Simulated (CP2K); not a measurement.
# PBE/cc-pVTZ run of BrF (bromine fluoride)

What is the vertical ionisation energy of BrF (bromine fluoride) at PBE/cc-pVTZ? 

The results are computed with CP2K 2026.2.

5 further runs of the same task are left out: 3 that didn't finish, 2 set aside as unsound or not needed.

**Measured values to compare with.**

NIST CCCBDB quotes, for the gas: dipole moment 1.42 D.

The runs below are set against these values where they give the same quantity.

## Step 1: The system as given

The species is BrF (2 atoms), meant as a singlet with charge 0. As SMILES, `FBr`. The shape is that of a PBE0-D4/def2-TZVP optimisation.

Bond lengths: F1–Br2 1.754 Å.

## Step 2: A single-point energy at PBE/cc-pVTZ

molecule.xyz reads:

```xyz
2

F      0.000000     0.000000     0.023210
Br     0.000000     0.000000     1.776730
```

job.inp reads:

```
&GLOBAL
  PROJECT job
  RUN_TYPE ENERGY
  PRINT_LEVEL MEDIUM
&END GLOBAL

&FORCE_EVAL
  METHOD QS
  &DFT
    BASIS_SET_FILE_NAME ./cc_pvtz.basis
    POTENTIAL_FILE_NAME POTENTIAL
    CHARGE 0
    MULTIPLICITY 1
    &QS
      METHOD GAPW
      EPS_DEFAULT 1.0E-10
    &END QS
    &MGRID
      CUTOFF 280
      REL_CUTOFF 50
      NGRIDS 4
    &END MGRID
    &POISSON
      PERIODIC NONE
      POISSON_SOLVER MULTIPOLE
    &END POISSON
    &SCF
      SCF_GUESS ATOMIC
      EPS_SCF 1.0E-07
      MAX_SCF 100
      ADDED_MOS 3
      &DIAGONALIZATION
        ALGORITHM STANDARD
      &END DIAGONALIZATION
      &MIXING
        METHOD DIRECT_P_MIXING
        ALPHA 0.4
      &END MIXING
    &END SCF
    &XC
      &XC_FUNCTIONAL
        &GGA_X_PBE
        &END GGA_X_PBE
        &GGA_C_PBE
        &END GGA_C_PBE
      &END XC_FUNCTIONAL
    &END XC
    &PRINT
      &MOMENTS
        PERIODIC F
        REFERENCE COM
        MAX_MOMENT 1
      &END MOMENTS
      &MO ON
        ENERGIES T
        OCCUPATION_NUMBERS T
        NDIGITS 6
        &EACH
          QS_SCF 0
        &END EACH
        ADD_LAST NUMERIC
      &END MO
      &LOWDIN ON
      &END LOWDIN
      &HIRSHFELD OFF
      &END HIRSHFELD
    &END PRINT
  &END DFT
  &SUBSYS
    &CELL
      ABC [angstrom] 7 7 8.8
      PERIODIC NONE
    &END CELL
    &TOPOLOGY
      COORD_FILE_NAME molecule.xyz
      COORD_FILE_FORMAT XYZ
      &CENTER_COORDINATES
      &END CENTER_COORDINATES
    &END TOPOLOGY
    &KIND F
      BASIS_SET cc-pVTZ
      POTENTIAL ALL
      LEBEDEV_GRID 194
      RADIAL_GRID 100
    &END KIND
    &KIND Br
      BASIS_SET cc-pVTZ
      POTENTIAL ALL
      LEBEDEV_GRID 194
      RADIAL_GRID 100
    &END KIND
  &END SUBSYS
&END FORCE_EVAL
```

On the command line:

```bash
OMP_NUM_THREADS=1 cp2k.psmp -i job.inp -o job.out
```

The program printed:

```text
CP2K| version string:                                       CP2K version 2026.2
[...]
 GLOBAL| Method name                                                        CP2K
[...]
 GLOBAL| Run type                                                         ENERGY
[...]
 DFT| Spin restricted Kohn-Sham (RKS) calculation                            RKS
 DFT| Multiplicity                                                             1
[...]
 DFT| Charge                                                                   0
[...]
 FUNCTIONAL| GGA_X_PBE:
[...]
 FUNCTIONAL| GGA_C_PBE:
[...]
 QS| Method:                                                                GAPW
[...]
 QS| Density cutoff [a.u.]:                                                140.0
[...]
 QS| Relative density cutoff [a.u.]:                                        25.0
[...]
                             - Atoms:                                          2
[...]
                             - Spherical basis functions:                     73
[...]
 Number of electrons:                                                         44
[...]
     1 P_Mix/Diag. 0.40E+00    0.7     1.05462858     -2673.6970123059 -2.67E+03
[...]
    14 DIIS/Diag.  0.70E-07    0.7     0.00000006     -2673.5428860867 -1.82E-12
  *** SCF run converged in    14 steps ***
[...]
  Overlap energy of the core charge distribution:               0.00000011956814
  Self energy of the core charge distribution:               -795.69562953079969
  Core Hamiltonian energy:                                  -2079.58903816440898
  Hartree energy:                                              81.05952536265244
  Exchange-correlation energy:                                -12.62272550910201
[...]
                     Mulliken Population Analysis
 #  Atom  Element  Kind  Atomic population                           Net charge
       1     F        1          9.245409                             -0.245409
       2     Br       2         34.754591                              0.245409
 # Total charge                             44.000000                  0.000000
[...]
  Dipole moment [Debye]
    X=  0.1755641E-08 Y=  0.1755591E-08 Z=  0.1217386E+01  Total=      1.2173860
 ENERGY| Total FORCE_EVAL ( QS ) energy [hartree]          -2673.542886086696399
[...]
```

It took 11 s on 1 thread of Arm Neoverse V1, shared host; peak memory 0.33 GiB.

## Step 3: The doublet cation

molecule.xyz is that of step 2.

job.inp reads:

```
&FORCE_EVAL
  METHOD QS
  &DFT
    BASIS_SET_FILE_NAME ./cc_pvtz.basis
    POTENTIAL_FILE_NAME POTENTIAL
    CHARGE 1
    MULTIPLICITY 2
    UKS T
    &QS
      METHOD GAPW
      EPS_DEFAULT 1.0E-10
    &END
    &MGRID
      CUTOFF 280
      REL_CUTOFF 50
      NGRIDS 4
    &END
    &POISSON
      PERIODIC NONE
      POISSON_SOLVER MULTIPOLE
    &END
    &SCF
      SCF_GUESS ATOMIC
      EPS_SCF 1.0E-06
      MAX_SCF 50
      &OT
        MINIMIZER DIIS
        PRECONDITIONER FULL_ALL
      &END
      &OUTER_SCF
        EPS_SCF 1.0E-06
        MAX_SCF 8
      &END
    &END
    &XC
      &XC_FUNCTIONAL
        &GGA_X_PBE
        &END
        &GGA_C_PBE
        &END
      &END
    &END
    &PRINT
      &MOMENTS
        PERIODIC F
        REFERENCE COM
        MAX_MOMENT 1
      &END
      &MO_CUBES
        NLUMO 5
        NHOMO -1
        WRITE_CUBE F
      &END
      &LOWDIN ON
      &END
      &HIRSHFELD OFF
      &END
    &END
  &END
  &SUBSYS
    &CELL
      ABC 7 7 8.8
      PERIODIC NONE
    &END
    &TOPOLOGY
      COORD_FILE_NAME molecule.xyz
      COORD_FILE_FORMAT XYZ
      &CENTER_COORDINATES
      &END
    &END
    &KIND F
      BASIS_SET cc-pVTZ
      POTENTIAL ALL
      LEBEDEV_GRID 194
      RADIAL_GRID 100
    &END
    &KIND Br
      BASIS_SET cc-pVTZ
      POTENTIAL ALL
      LEBEDEV_GRID 194
      RADIAL_GRID 100
    &END
  &END
&END
&GLOBAL
  PROJECT_NAME job
  RUN_TYPE ENERGY
  PRINT_LEVEL MEDIUM
&END
```

On the command line:

```bash
OMP_NUM_THREADS=1 cp2k.psmp job.inp > job.out
```

The program printed:

```text
CP2K| version string:                                       CP2K version 2026.2
[...]
 GLOBAL| Method name                                                        CP2K
[...]
 GLOBAL| Run type                                                         ENERGY
[...]
 DFT| Spin unrestricted (spin-polarized) Kohn-Sham calculation               UKS
 DFT| Multiplicity                                                             2
[...]
 DFT| Charge                                                                   1
[...]
 FUNCTIONAL| GGA_X_PBE:
[...]
 FUNCTIONAL| GGA_C_PBE:
[...]
 QS| Method:                                                                GAPW
[...]
 QS| Density cutoff [a.u.]:                                                140.0
[...]
 QS| Relative density cutoff [a.u.]:                                        25.0
[...]
                             - Atoms:                                          2
[...]
                             - Spherical basis functions:                     73
[...]
 Number of electrons:                                                         22
[...]
     1 OT DIIS     0.15E+00    1.3     0.39022935     -2564.9376715218 -2.56E+03
[...]
    18 OT DIIS     0.15E+00    1.3     0.00000098     -2673.1202631190 -8.09E-10
  *** SCF run converged in    18 steps ***
[...]
  Overlap energy of the core charge distribution:               0.00000011956814
  Self energy of the core charge distribution:               -795.69562953079969
  Core Hamiltonian energy:                                  -2080.02134167845088
  Hartree energy:                                              81.57581432700607
  Exchange-correlation energy:                                -12.27475494431619
[...]
                     Mulliken Population Analysis
 #  Atom  Element  Kind  Atomic population (alpha,beta) Net charge  Spin moment
       1     F        1         4.599135     4.400243     0.000621     0.198892
       2     Br       2        17.400865    16.599757     0.999379     0.801108
 # Total charge and spin       22.000000    21.000000     1.000000     1.000000
[...]
  Dipole moment [Debye]
    X= -0.1232364E-05 Y= -0.3370826E-05 Z=  0.1315430E+01  Total=      1.3154301
[...]
 WARNING : did not converge in ot_eigensolver
 number of iterations          299  exceeded maximum
 current gradient / target gradient   1.0448267006787683E-003  /    1.0000000000000001E-005
[...]
 WARNING : did not converge in ot_eigensolver
 number of iterations          299  exceeded maximum
 current gradient / target gradient   1.9122425047740108E-003  /    1.0000000000000001E-005
[...]
 HOMO - LUMO gap [eV] :    0.132058
 ENERGY| Total FORCE_EVAL ( QS ) energy [hartree]          -2673.120263118959429
[...]
```

Run time: 94 s. Hardware: 1 thread of Arm Neoverse V1, shared host; peak memory 0.39 GiB.

## Step 4: Summary of results

At PBE/cc-pVTZ:

| quantity | value |
| --- | --- |
| singlet BrF: total energy | -2673.54289 Eh |
| singlet BrF: dipole moment | 1.22 D |
| singlet BrF: HOMO energy | -7.21 eV |
| singlet BrF: LUMO energy | -4.31 eV |
| singlet BrF: HOMO–LUMO gap | 2.90 eV |
| doublet cation: total energy | -2673.12026 Eh |
| doublet cation: HOMO energy (highest over α and β) | -15.93 eV |
| doublet cation: LUMO energy (lowest over α and β) | -15.80 eV |
| doublet cation: ⟨S²⟩ | 0.752 |
| vertical ionisation energy (to the doublet cation) | 11.500 eV |

In words: Removing an electron at fixed nuclei costs 11.50 eV (1110 kJ/mol). The negative HOMO energy of the first species, 7.21 eV, lies 4.29 eV below that difference. At PBE/cc-pVTZ: Experiment gives 1.42 D for the dipole moment (NIST CCCBDB), so the computed value is 0.20 D (14 %) too low.
